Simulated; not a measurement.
# Sn: which structure is lowest

Aim: relax 2 candidate structures of Sn by the same steps and rank them by energy.

Method: DFT r2SCAN, scalar-relativistic, plane waves, PAW.

## Step 1: Starting point

It takes space group Fd-3m (No. 227, cubic). The conventional cell has a = 6.570 Å, b = 6.570 Å, c = 6.570 Å, α = 90.00°, β = 90.00°, γ = 90.00°. Sn (site symmetry -43m) has 4 Sn at 2.84 Å as nearest neighbours.

As a file:

```cif
data_structure
_symmetry_space_group_name_H-M 'P 1'
_symmetry_Int_Tables_number 1
_cell_length_a 4.6457
_cell_length_b 4.6457
_cell_length_c 4.6457
_cell_angle_alpha 60.000
_cell_angle_beta 60.000
_cell_angle_gamma 60.000
_cell_volume 70.90
loop_
_atom_site_label
_atom_site_type_symbol
_atom_site_fract_x
_atom_site_fract_y
_atom_site_fract_z
_atom_site_occupancy
Sn1 Sn 0.00000 0.00000 0.00000 1
Sn2 Sn 0.25000 0.25000 0.25000 1
```

This is candidate A: structure listed in a database for this formula (Fd-3m, No. 227).

## Step 2: Quick check of gap, pressure and forces (candidate A)

The input, input.yaml:

```yaml
crystal:
  lattice:
    - [0.0, 3.284986997, 3.284986997]
    - [3.284986997, 0.0, 3.284986997]
    - [3.284986997, 3.284986997, 0.0]
  atoms:
    - { symbol: Sn, position: [0.0, 0.0, 0.0] }
    - { symbol: Sn, position: [0.25, 0.25, 0.25] }
basis:
  ecutwfc: 500
kpoints:
  mp_grid: { grid: [6, 6, 6] }
hamiltonian:
  xc: r2scan
scf:
  occupations: { method: gaussian, width: 0.1 }
  lower_state_search: "off"
output:
  forces: true
  stress: true
  eigenvalues: true
```

Output (excerpt; [...] marks lines left out):

```text
[...]
SCF converged after 6 iterations
Free energy (F): -12077.248786 eV
[...]
E sigma→0 (E₀):  -12077.248062 eV
Entropy (-TS):   -0.001448 eV (-0.724 meV/atom)
Fermi energy:    7.296909 eV
[...]
--- Forces (eV/Å), atoms counted from 1 ---
  atom   1  Sn     0.00000000    -0.00000000     0.00000000
  atom   2  Sn    -0.00000000     0.00000000     0.00000000
[...]
--- Stress (GPa, compression-positive) ---
       -0.005227       0.000000       0.000000
        0.000000      -0.005227       0.000000
        0.000000      -0.000000      -0.005227
  P = ⅓ Tr σ = -0.0052 GPa (-0.052 kbar)
--- Band table (eV; the first three rows and the last of 16) ---
  k-point 0: bands = ["-15.0854", "-15.0854", "-15.0854", "-15.0268", "-15.0268", "-14.7317", "-14.7317", "-14.7317", "-14.7201", "-14.7201", "-3.5778", "6.6752", "7.3081", "7.3081", "7.3081", "9.5203", "9.5203", "9.5203"]
[...]
```

Wall time 4.1 s (1 thread of an Arm CPU, shared host); peak memory 0.5 GiB.

From the probe: pressure 0.0 GPa, largest force 0.00 eV/Å, gap on this mesh none (metal). By this gap the next run takes a mesh of 14×14×14.

## Step 3: Relaxing cell and atoms (candidate A)

input.yaml: that of step 2 with these lines changed.

```diff
@@ -11,3 +11,3 @@
 kpoints:
-  mp_grid: { grid: [6, 6, 6] }
+  mp_grid: { grid: [14, 14, 14] }
 hamiltonian:
@@ -16,3 +16,2 @@
   occupations: { method: gaussian, width: 0.1 }
-  lower_state_search: "off"
 output:
@@ -21 +20,6 @@
   eigenvalues: true
+relax:
+  adjacent_minimum: "off"
+  f_tol: 0.01
+  max_steps: 80
+  cell: { stress_tol: 0.05 }
```

Output (excerpt; [...] marks lines left out):

```text
Warning: RAYON_NUM_THREADS=1 ignored (pool sized by the plan → 1); use --threads N
[...]
Pseudopotentials: kind: paw
Pseudopotential: Sn, paw, valence charge 14, recommended cutoff 500 eV (meta_gga), Sn.paw
Functional definition: r2SCAN
[...]
Crystal: 2 atoms, lattice volume = 70.898 Å³
Basis set: ecut = 500 eV, 1807 PW (Γ), exchange–correlation on 144×144×144 points (64 copies of the dense FFT grid, shifted against one another)
Bands: 18, of which v1, the nominal top of the filled ones, is band 14 counted from 1 (13 counted from 0)
Symmetry: 48 space group operations
Space group: Fd-3m (ITA 227), of the structure as read, at distance tolerance 4.1e-5 Å
k-points: 104 of 2744
[...]
SCF iter   1: F=—  HF=-12077.273677 eV  |F-HF|=—  |Δ(HF+E_count)|=         —  Δρ=4.89e-3  dr2=7.22e-3  dr2_τ=4.44e-3  ethr=1.77e-3  ⟨swp⟩=5.7  Hψ=9832  notcnv=0
[...]
        0.036798       0.000000      -0.000000
        0.000000       0.036798       0.000000
        0.000000       0.000000       0.036798
  P = ⅓ Tr σ = 0.0368 GPa (0.368 kbar)
--- Band table (eV; the first three rows and the last of 104) ---
  k-point 0: bands = ["-15.0692", "-15.0692", "-15.0692", "-15.0101", "-15.0101", "-14.7132", "-14.7132", "-14.7132", "-14.7013", "-14.7013", "-3.5705", "6.7160", "7.3322", "7.3322", "7.3322", "9.5464", "9.5464", "9.5464"]
[...]
--- Relaxed structure (2 steps of the walk, 2 accepted, 1 SCFs on fresh bases) ---
  F+E_penalty+E_count = -12077.28103000 eV   max|allowed force component| = 4.395e-17 eV/Å   (the final SCF, on the basis selected at the relaxed cell)
  cell:  # Å, volume = 70.7238 Å³
    - [1.0190744065791179e-34, 3.2823012534980407, 3.2823012534980407]
    - [3.2823012534980407, 7.643058049343386e-35, 3.2823012534980407]
    - [3.2823012534980407, 3.2823012534980407, -3.821529024671693e-35]
  atoms:
    - { symbol: Sn, position: [-9.160661947378344e-37, -3.053553982459448e-37, 9.160661947378344e-37] }
    - { symbol: Sn, position: [0.25, 0.25, 0.25] }
```

Run time: 54 s. Hardware: 1 thread of an Arm CPU, shared host; peak memory 0.64 GiB.

The steps of the relaxation:

```csv
step,E - E(step 1) (eV/cell),largest force component (eV/Å),pressure (GPa),volume (Å³)
1,0.0000,0.0000,-0.07,70.90
2,0.0000,0.0000,0.04,70.72
3,0.0000,0.0000,0.04,70.72
```

Step 1 is the start. Step 3 repeats the geometry before it on a plane-wave basis chosen anew for that cell, so its energy need not be comparable with the rows above.

Lengths and angles in the start's conventional setting:

|  | before | after | change |
| --- | --- | --- | --- |
| a (Å) | 6.570 | 6.565 | -0.1 % |
| b (Å) | 6.570 | 6.565 | -0.1 % |
| c (Å) | 6.570 | 6.565 | -0.1 % |
| volume (Å³/atom) | 35.45 | 35.36 | -0.2 % |
| shortest distance (Å) | 2.845 | 2.843 | -0.1 % |
| space group (0.01 Å) | Fd-3m | Fd-3m | same |

The run keeps the 48 symmetry operations of the start, so it could not have lowered the symmetry.

## Step 4: Candidate B: structure listed in a database for this formula (Immm, No. 71)

It takes space group Immm (No. 71, orthorhombic). The conventional cell has a = 3.453 Å, b = 3.551 Å, c = 4.677 Å, α = 90.00°, β = 90.00°, γ = 90.00°. Sn (site symmetry mmm) has 12 Sn at 3.41 to 3.55 Å as nearest neighbours.

```
CELL_PARAMETERS angstrom
-1.72654 1.77555 2.33834
1.72654 -1.77555 2.33834
1.72654 1.77555 -2.33834
ATOMIC_POSITIONS crystal
Sn 0.00000 0.00000 0.00000
```

## Step 5: A first look at the start (candidate B)

The input, input.yaml:

```yaml
crystal:
  lattice:
    - [-1.726539, 1.775547, 2.338342]
    - [1.726539, -1.775547, 2.338342]
    - [1.726539, 1.775547, -2.338342]
  atoms:
    - { symbol: Sn, position: [0.0, 0.0, 0.0] }
basis:
  ecutwfc: 500
kpoints:
  mp_grid: { grid: [8, 8, 8] }
hamiltonian:
  xc: r2scan
scf:
  occupations: { method: gaussian, width: 0.1 }
  lower_state_search: "off"
output:
  forces: true
  stress: true
  eigenvalues: true
```

Output (excerpt; [...] marks lines left out):

```text
Warning: RAYON_NUM_THREADS=1 ignored (pool sized by the plan → 1); use --threads N
[...]
[... 3 set-up lines as earlier in the session ...]
[...]
Crystal: 1 atoms, lattice volume = 28.673 Å³
Basis set: ecut = 500 eV, 729 PW (Γ), exchange–correlation on 100×100×100 points (64 copies of the dense FFT grid, shifted against one another)
Bands: 11, of which v1, the nominal top of the filled ones, is band 7 counted from 1 (6 counted from 0)
Symmetry: 8 space group operations
Space group: Immm (ITA 71), of the structure as read, at distance tolerance 3.1e-5 Å
k-points: 95 of 512
[...]
SCF iter   1: F=-6038.401677 eV  HF=-6038.397694 eV  |F-HF|=3.98e-3  |Δ(HF+E_count)|=         —  Δρ=4.42e-3  dr2=2.81e-3  dr2_τ=1.12e-4  ethr=1.77e-3  ⟨swp⟩=5.0  Hψ=6163  notcnv=0
[...]
SCF iter   6: F=-6038.402479 eV  HF=-6038.402479 eV  |F-HF|=3.10e-9  |Δ(HF+E_count)|=   1.26e-7  Δρ=2.44e-6  dr2=1.76e-9  dr2_τ=3.12e-11  ethr=6.05e-10  ⟨swp⟩=4.0  Hψ=3929  notcnv=0
[...]
SCF converged after 6 iterations
Free energy (F): -6038.402479 eV
[...]
E sigma→0 (E₀):  -6038.401221 eV
Entropy (-TS):   -0.002516 eV (-2.516 meV/atom)
Fermi energy:    10.157726 eV
[...]
--- Forces (eV/Å), atoms counted from 1 ---
  atom   1  Sn     0.00000000     0.00000000    -0.00000000
[...]
--- Stress (GPa, compression-positive) ---
       -2.201245      -0.000000       0.000000
       -0.000000      -1.472560       0.000000
        0.000000       0.000000      -3.254915
  P = ⅓ Tr σ = -2.3096 GPa (-23.096 kbar)
--- Band table (eV; the first three rows and the last of 95) ---
  k-point 0: bands = ["-12.2511", "-12.2381", "-12.2124", "-12.1823", "-12.1483", "-1.2514", "17.5508", "17.6965", "18.1450", "21.3499", "21.6903"]
[...]
```

It took 4.3 s on 1 thread of an Arm CPU, shared host; peak memory 0.37 GiB.

From the probe: pressure -2.3 GPa, largest force 0.00 eV/Å, gap on this mesh none (metal). By this gap the next run takes a mesh of 22×22×22.

[end of part 1 of 2]
